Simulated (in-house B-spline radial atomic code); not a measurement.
# Fm²⁴⁺: ionisation energy by several methods

Aim: the ionisation energy of Fm²⁴⁺ by several methods, each as the difference of two self-consistent energies (Fm²⁴⁺ and the next ion, [Xe] 4f14 5d7).

Method: scalar-relativistic (X2C), several functionals, spin-polarised; spherical all-electron atom at the radial basis limit. Code: in-house B-spline radial atomic code version 1.

### 1 Starting point

- element: fermium (Z = 100)
- charge: +24
- electrons: 76
- configuration: [Xe] 4f14 5d8
- nucleus: Fermi, rms radius 5.885 fm

The outer shells:

[Xe] 4f14 5d8
```
[Xe] core
4f [↑↓][↑↓][↑↓][↑↓][↑↓][↑↓][↑↓]
5d [↑↓][↑↓][↑↓][↑ ][↑ ]
```

Where spins are not typed, each open shell is filled with up spins first.

### 2 BP86, a GGA

Input settings:

```ini
Z = 100
electrons = 76.0
configuration = [Xe] 4f14 5d8
hamiltonian = x2c
method = b88,p86
spin_polarised = True
nucleus = fermi
rms_radius = 5.885171946257791
mass_number = 257
atomic_mass = 257.095105419
speed_of_light = 137.035999084
```

The program writes no log. Results of the run, from its result record (rounded, main fields):

```text
{
  "status": "converged",
  "scf [iteration, energy, orbital gradient]": [
    [1, -34442.9881042, 3.68],
    [2, -34515.4138423, 2.05],
    [3, -34537.748059, 0.499],
    [4, -34539.1951386, 0.116],
    [5, -34539.2669893, 0.0601],
    [6, -34539.2902932, 0.00707],
    [7, -34539.290546, 6.89e-05],
    [8, -34539.290546, 4.14e-06],
    [9, -34539.290546, 6.71e-08]
  ],
  "energy [hartree]": {"total": -34539.290546, "kinetic": 44585.7806086, "nuclear": -89617.8389553, "coulomb": 11042.9671903, "xc": -550.199389584},
  "orbitals [hartree, bohr; first row names the columns]": [
    ["name", "occ", "eps", "<r>", "<r^2>", "<1/r>", "r_max"],
    ["1s up", 1.0, -5235.145, 0.011006, 0.00017838, 171.02, 0.0057964],
    ["1s down", 1.0, -5235.1447, 0.011006, 0.00017838, 171.02, 0.0057964],
    ["2s up", 1.0, -1028.8161, 0.04919, 0.0029459, 41.544, 0.042],
    ["2s down", 1.0, -1028.7917, 0.049189, 0.0029459, 41.545, 0.042],
    ["2p up", 3.0, -840.39816, 0.047111, 0.0027442, 27.815, 0.036046],
    ["2p down", 3.0, -840.37682, 0.047111, 0.0027441, 27.816, 0.036045],
    ["3s up", 1.0, -282.8859, 0.1293, 0.019313, 14.401, 0.1205],
    ["3s down", 1.0, -282.87534, 0.1293, 0.019312, 14.4, 0.1205],
    ["3p up", 3.0, -231.32572, 0.13482, 0.021225, 10.835, 0.12448],
    ["3p down", 3.0, -231.31435, 0.13482, 0.021224, 10.835, 0.12448],
    ["3d up", 5.0, -188.45872, 0.12445, 0.018101, 9.6213, 0.10268],
    ["3d down", 5.0, -188.4402, 0.12446, 0.018101, 9.6211, 0.10269],
    ["4s up", 1.0, -91.155503, 0.27845, 0.087706, 6.0389, 0.26715],
    ["4s down", 1.0, -91.133819, 0.27846, 0.087711, 6.038, 0.26717],
    ["4p up", 3.0, -74.187278, 0.30164, 0.10348, 4.8165, 0.2877],
    ["4p down", 3.0, -74.167424, 0.30163, 0.10346, 4.8161, 0.28773],
    ["4d up", 5.0, -58.020372, 0.31298, 0.11263, 4.2525, 0.29139],
    ["4d down", 5.0, -57.996983, 0.31293, 0.11257, 4.2527, 0.29143],
    ["5s up", 1.0, -36.583737, 0.5521, 0.34011, 2.771, 0.53758],
    ["5s down", 1.0, -36.493047, 0.55158, 0.33954, 2.7759, 0.53705],
    ["5p up", 3.0, -30.783044, 0.60977, 0.41568, 2.2992, 0.59286],
    ["5p down", 3.0, -30.680126, 0.60945, 0.41535, 2.3016, 0.59235],
    ["4f up", 7.0, -42.32745, 0.30148, 0.10524, 3.9019, 0.24821],
    ["4f down", 7.0, -42.303377, 0.30135, 0.10512, 3.9029, 0.24822],
    ["5d up", 5.0, -24.809033, 0.67205, 0.50766, 2.0007, 0.64826],
    ["5d down", 3.0, -24.702926, 0.67218, 0.50799, 2.001, 0.64789]
  ],
  "sum_r [bohr^k]": {"-1": 955.5284, "1": 22.56929, "2": 10.99939},
  "radius_at_0.001 [bohr]": 1.6,
  "radius_enclosing [bohr]": {"0.5": 0.2398, "0.9": 0.6467, "0.99": 0.9892},
  "slater [hartree]": {
    "F0(5p up,5p up)": 1.4692,
    "F2(5p up,5p up)": 0.79069,
    "F0(5p up,5p down)": 1.4696,
    "F2(5p up,5p down)": 0.79065,
    "F0(5p up,5d up)": 1.3945,
    "F2(5p up,5d up)": 0.73644,
    "G1(5p up,5d up)": 0.92476,
    "G3(5p up,5d up)": 0.58939,
    "F0(5p up,5d down)": 1.3944,
    "F2(5p up,5d down)": 0.73619,
    "F0(5p down,5p down)": 1.47,
    "F2(5p down,5p down)": 0.7906,
    "F0(5p down,5d up)": 1.3948,
    "F2(5p down,5d up)": 0.73626,
    "F0(5p down,5d down)": 1.3947,
    "F2(5p down,5d down)": 0.73602,
    "G1(5p down,5d down)": 0.92436,
    "G3(5p down,5d down)": 0.5889,
    "F0(5d up,5d up)": 1.3332,
    "F2(5d up,5d up)": 0.70851,
    "F4(5d up,5d up)": 0.48989,
    "F0(5d up,5d down)": 1.3331,
    "F2(5d up,5d down)": 0.70824,
    "F4(5d up,5d down)": 0.48962,
    "F0(5d down,5d down)": 1.3329,
    "F2(5d down,5d down)": 0.70796,
    "F4(5d down,5d down)": 0.48934
  },
  "ionisation_energy [hartree]": 25.301191
}
```

It took 0.31 s on 1 thread, shared host.

The run also solves the next ion with the same method; the record keeps the difference, ionisation_energy. radius_at_0.001 is where the density falls to 0.001 electrons per bohr³.

Radial density 4πr²n(r) and radial functions P(r) = rR(r):

```
r (bohr)      4πr²n  5p down  5d down
 0.00120      70.31   0.0172   0.0001
 0.00179      97.55   0.0295   0.0003
 0.00267      127.6   0.0509   0.0007
 0.00398      153.3   0.0872   0.0020
 0.00593      163.5   0.1469   0.0055
 0.00884      150.9   0.2385   0.0149
  0.0132      130.3   0.3609   0.0388
  0.0196      141.0   0.4774   0.0944
  0.0293      189.3   0.4898   0.2122
  0.0436      193.8   0.2400   0.4066
  0.0650      157.9  -0.3010   0.6056
  0.0968      193.1  -0.6734   0.5405
   0.144      153.4  -0.1330  -0.0711
   0.215      133.5   0.8673  -0.8163
   0.320      119.0   0.3922  -0.4660
   0.477      50.39  -1.2378   0.9372
   0.711      31.62  -1.3669   1.4176
    1.06      3.901  -0.3962   0.5959
    1.58    0.03892  -0.0262   0.0663
    2.35  1.172e-05  -0.0002   0.0012
```

On the record's full grid the radial density has clear maxima near r = 0.0059, 0.036, 0.097, 0.26 bohr.

X-ray form factor of the spherical density:

```
sinθ/λ (1/Å)  f (electrons)
           0         76.000
         0.1         75.198
         0.2         72.889
         0.3         69.345
         0.4         64.950
         0.6         55.240
         0.8         46.355
           1         39.322
         1.4         29.645
         1.8         22.914
         2.5         15.870
           4         10.266
           6          5.875
```

### 3 exchange-only LDA

Settings: those of step 2 with these lines changed.

```diff
@@ -4,3 +4,3 @@
 hamiltonian = x2c
-method = b88,p86
+method = lda,
 spin_polarised = True
```

From the record:

```text
{
  "status": "converged",
  "iterations": 9,
  "energy [hartree]": {"total": -34506.7642054, "kinetic": 44522.8233596, "nuclear": -89551.2959639, "coulomb": 11039.0923936, "xc": -517.383994756},
  "orbitals [hartree, bohr; first row names the columns]": [
    ["name", "occ", "eps", "<r>"],
    ["1s up", 1.0, -5229.7029, 0.011017],
    ["1s down", 1.0, -5229.7021, 0.011017],
    ["2s up", 1.0, -1027.7308, 0.049231],
    ["2s down", 1.0, -1027.7064, 0.04923],
    ["2p up", 3.0, -840.01878, 0.047126],
    ["2p down", 3.0, -839.99703, 0.047125],
    ["3s up", 1.0, -282.51042, 0.12941],
    ["3s down", 1.0, -282.49666, 0.12941],
    ["3p up", 3.0, -231.14584, 0.13488],
    ["3p down", 3.0, -231.13148, 0.13488],
    ["3d up", 5.0, -188.3411, 0.12448],
    ["3d down", 5.0, -188.3213, 0.12448],
    ["4s up", 1.0, -90.94197, 0.27868],
    ["4s down", 1.0, -90.918014, 0.27868],
    ["4p up", 3.0, -74.033842, 0.30189],
    ["4p down", 3.0, -74.00977, 0.30185],
    ["4d up", 5.0, -57.904936, 0.31318],
    ["4d down", 5.0, -57.877085, 0.31309],
    ["5s up", 1.0, -36.48377, 0.552],
    ["5s down", 1.0, -36.389278, 0.55153],
    ["5p up", 3.0, -30.683844, 0.60995],
    ["5p down", 3.0, -30.578627, 0.60963],
    ["4f up", 7.0, -42.235025, 0.30156],
    ["4f down", 7.0, -42.20698, 0.3014],
    ["5d up", 5.0, -24.720328, 0.67285],
    ["5d down", 3.0, -24.611789, 0.67287]
  ],
  "sum_r [bohr^k]": {"-1": 954.6907, "1": 22.58195, "2": 11.0168},
  "ionisation_energy [hartree]": 25.2102727
}
```

Wall time 0.24 s (1 thread, shared host).

### 4 LDA (VWN5)

Settings: those of step 3 with these lines changed.

```diff
@@ -4,3 +4,3 @@
 hamiltonian = x2c
-method = lda,
+method = lda,vwn
 spin_polarised = True
```

From the record:

```text
{
  "status": "converged",
  "iterations": 9,
  "energy [hartree]": {"total": -34515.9048514, "kinetic": 44525.269446, "nuclear": -89555.1029972, "coulomb": 11040.4967994, "xc": -526.56809965},
  "orbitals [hartree, bohr; first row names the columns]": [
    ["name", "occ", "eps", "<r>"],
    ["1s up", 1.0, -5229.8629, 0.011017],
    ["1s down", 1.0, -5229.862, 0.011017],
    ["2s up", 1.0, -1027.8646, 0.04923],
    ["2s down", 1.0, -1027.8406, 0.04923],
    ["2p up", 3.0, -840.15225, 0.047125],
    ["2p down", 3.0, -840.13078, 0.047125],
    ["3s up", 1.0, -282.62987, 0.12941],
    ["3s down", 1.0, -282.6164, 0.12941],
    ["3p up", 3.0, -231.26455, 0.13488],
    ["3p down", 3.0, -231.25052, 0.13487],
    ["3d up", 5.0, -188.46012, 0.12448],
    ["3d down", 5.0, -188.44071, 0.12448],
    ["4s up", 1.0, -91.051579, 0.27867],
    ["4s down", 1.0, -91.028579, 0.27866],
    ["4p up", 3.0, -74.142114, 0.30186],
    ["4p down", 3.0, -74.119164, 0.30183],
    ["4d up", 5.0, -58.012225, 0.31314],
    ["4d down", 5.0, -57.985765, 0.31306],
    ["5s up", 1.0, -36.57625, 0.55185],
    ["5s down", 1.0, -36.490112, 0.55145],
    ["5p up", 3.0, -30.773065, 0.60971],
    ["5p down", 3.0, -30.677888, 0.60947],
    ["4f up", 7.0, -42.342177, 0.30151],
    ["4f down", 7.0, -42.315585, 0.30136],
    ["5d up", 5.0, -24.805812, 0.67241],
    ["5d down", 3.0, -24.708536, 0.67253]
  ],
  "sum_r [bohr^k]": {"-1": 954.7293, "1": 22.57608, "2": 11.0089},
  "ionisation_energy [hartree]": 25.3089685
}
```

It took 0.24 s on 1 thread, shared host.

### 5 Results

| method | rung | total energy (hartree) | ΔSCF (eV) | −ε highest (eV) | ΔSCF less tabulated (eV) |
| --- | --- | --- | --- | --- | --- |
| exchange-only LDA | LDA | -34506.7642 | 686.01 | 669.72 (5d down) | +6.01 |
| LDA (VWN5) | LDA | -34515.9049 | 688.69 | 672.35 (5d down) | +8.69 |
| BP86 | GGA | -34539.2905 | 688.48 | 672.20 (5d down) | +8.48 |

The tabulated ionisation energy is 680 ± 4 eV (tabulated theoretical; NIST Atomic Spectra Database). exchange-only LDA comes nearest (+6.01 eV) and LDA (VWN5) is farthest (+8.69 eV, 1.3 %). All methods miss on the same side by much the same amount, which points to something that they share. Relativistic terms that these runs lack can be as large as the gaps between close methods, so the nearest may be so by luck. Spin-orbit coupling is left out. Open shells are averaged (over orientations, and over spins where the run is restricted), while tables refer to the lowest levels.

Members of this set that are not shown: 4 used exact exchange with fractional occupations of an open shell, which is unsound here.

What each method cost (CPU seconds, one thread, shared host; runs marked * also made radial tables):

| method | CPU time | miss (eV) |
| --- | --- | --- |
| exchange-only LDA | 0.24 s | +6.01 |
| LDA (VWN5) | 0.24 s | +8.69 |
| BP86* | 0.31 s | +8.48 |
